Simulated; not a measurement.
# Lu2Mo3: one candidate of a structure search

Where does this trial cell of Lu2Mo3 go when cell and atoms are let free?

Method: DFT PBE, scalar-relativistic, plane waves, PAW.

## 1. Starting point

The structure is cubic, space group Pm-3m (No. 221). The conventional cell has a = 4.663 Å, b = 4.663 Å, c = 4.663 Å, α = 90.00°, β = 90.00°, γ = 90.00°. Lu (site symmetry m-3m) has 12 Mo at 3.30 Å as nearest neighbours. Lu (site symmetry m-3m) has 6 Mo at 2.33 Å as nearest neighbours. Around Mo (site symmetry 4/mmm) lie 2 Lu at 2.33 Å.

Coordinates:

```cif
data_structure
_symmetry_space_group_name_H-M 'Pm-3m'
_symmetry_Int_Tables_number 221
_cell_length_a 4.6633
_cell_length_b 4.6633
_cell_length_c 4.6633
_cell_angle_alpha 90.000
_cell_angle_beta 90.000
_cell_angle_gamma 90.000
_cell_volume 101.41
loop_
_atom_site_label
_atom_site_type_symbol
_atom_site_symmetry_multiplicity
_atom_site_Wyckoff_symbol
_atom_site_fract_x
_atom_site_fract_y
_atom_site_fract_z
_atom_site_occupancy
Lu1 Lu 1 b 0.50000 0.50000 0.50000 1
Lu2 Lu 1 a 0.00000 0.00000 0.00000 1
Mo1 Mo 3 d 0.50000 0.00000 0.00000 1
```

Recipe of the guess: species swapped into a database cell of Tl2F3 (Pm-3m, No. 221), with Lu on the Tl sites and Mo on the F sites. Lengths come from tabulated atomic sizes and are only a guess.

## 2. The guess as it stands, on a coarse mesh

input.yaml

```yaml
crystal:
  lattice:
    - [4.66328696, 0.0, 0.0]
    - [0.0, 4.66328696, 0.0]
    - [0.0, 0.0, 4.66328696]
  atoms:
    - { symbol: Lu, position: [0.5, 0.5, 0.5] }
    - { symbol: Lu, position: [0.0, 0.0, 0.0] }
    - { symbol: Mo, position: [0.5, 0.0, 0.0] }
    - { symbol: Mo, position: [0.0, 0.5, 0.0] }
    - { symbol: Mo, position: [0.0, 0.0, 0.5] }
basis:
  ecutwfc: 420
kpoints:
  mp_grid: { grid: [4, 4, 4] }
hamiltonian:
  xc: pbe
scf:
  occupations: { method: gaussian, width: 0.1 }
  lower_state_search: "off"
output:
  forces: true
  stress: true
  eigenvalues: true
```

The run is started by

```console
dft run input.yaml --threads 1 --pin off --max-ram 2048MiB --backend cpu --events-out ev --progress --plain --runs-dir out
```

Output, shortened:

```text
[...]
SCF converged after 9 iterations
Free energy (F): -44323.575024 eV
[...]
E sigma→0 (E₀):  -44323.553047 eV
Entropy (-TS):   -0.043953 eV (-8.791 meV/atom)
Fermi energy:    16.997823 eV
[...]
--- Forces (eV/Å), atoms counted from 1 ---
  atom   1  Lu     0.00000000    -0.00000000    -0.00000000
  atom   2  Lu    -0.00000000     0.00000000     0.00000000
  atom   3  Mo    -0.00000000    -0.00000000     0.00000000
  atom   4  Mo     0.00000000    -0.00000000     0.00000000
  atom   5  Mo     0.00000000     0.00000000     0.00000000
[...]
--- Stress (GPa, compression-positive) ---
       14.306021      -0.000000       0.000000
        0.000000      14.306021       0.000000
        0.000000       0.000000      14.306021
  P = ⅓ Tr σ = 14.3060 GPa (143.060 kbar)
--- Band table (eV; the first three rows and the last of 10) ---
[...]
```

Run time: 16 s. Hardware: 1 thread of Intel Xeon Platinum 8259CL at 2.50GHz (Skylake/Cascade Lake), shared host; peak memory 0.44 GiB.

Read-out: pressure 14.3 GPa, largest force 0.00 eV/Å, gap on this mesh none (metal). A cheap, loose relaxation comes first.

(Part 1 of 3 ends here.)
